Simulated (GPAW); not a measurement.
TiClO: single point with PBE

The system is TiClO.

```
CELL_PARAMETERS angstrom
3.38000 0.00000 0.00000
0.00000 3.79000 0.00000
0.00000 0.00000 8.03000
ATOMIC_POSITIONS crystal
Ti 0.50000 0.00000 0.87800
Ti 0.00000 0.50000 0.12200
Cl 0.00000 0.00000 0.68000
Cl 0.50000 0.50000 0.32000
O 0.00000 0.00000 0.06500
O 0.50000 0.50000 0.93500
```

- Program: GPAW 26.7.0
- Task: single point
- Functional: PBE
- Potentials or basis: GPAW PAW data sets (gpaw-data 1.2.1)
- Cutoff: 800 eV
- Basis: pw
- k mesh: 8 × 7 × 4
- Occupations: fermi-dirac, width 0.05 eV
- Spin: no spin polarisation

- Pressure: 2.6 GPa
- Largest force: 1.657 eV/Å
- Band gap on the k mesh: none (metal or under the smearing width)

Forces on the atoms (eV/Å):
```
Ti   0.000  0.000  1.657
Ti   0.000  0.000 -1.657
Cl   0.000  0.000 -1.363
Cl   0.000  0.000  1.363
O    0.000  0.000 -0.230
O    0.000  0.000  0.230
```

Stress tensor (GPa, compression positive):
```
-0.34  0.00  0.00
 0.00  1.89  0.00
 0.00  0.00  6.25
```

Levels at points of the mesh, in eV from the Fermi level:
| k point | band 21 | band 22 | band 23 | band 24 | band 25 | band 26 | band 27 | band 28 | band 29 | band 30 |
| --- | --- | --- | --- | --- | --- | --- | --- | --- | --- | --- |
| (0.00, 0.00, 0.00) | -4.54 | -4.40 | -4.25 | -3.87 | -0.56 | -0.38 | -0.14 | 0.45 | 1.28 | 1.44 |
| (0.00, 0.00, 0.50) | -4.73 | -4.48 | -4.42 | -3.90 | -0.54 | -0.38 | -0.16 | 0.45 | 1.23 | 1.48 |
| (0.50, 0.00, 0.00) | -4.52 | -4.52 | -4.30 | -4.30 | 0.06 | 0.06 | 0.64 | 0.64 | 0.80 | 0.80 |
| (0.50, 0.00, 0.50) | -4.58 | -4.58 | -4.30 | -4.30 | 0.07 | 0.07 | 0.65 | 0.65 | 0.78 | 0.78 |

It took 5.8 min on 1 thread of Arm Neoverse V1, on a shared host, peak memory 0.51 GiB.


Caveat: the cell's inner coordinates are idealised or old, which leaves forces on the atoms; this functional lacks dispersion, which binds the layers, so the pressure and a relaxed spacing across them are unreliable; semilocal functionals often make such compounds metallic where correlation or magnetic order opens a gap, which also shifts bond lengths.
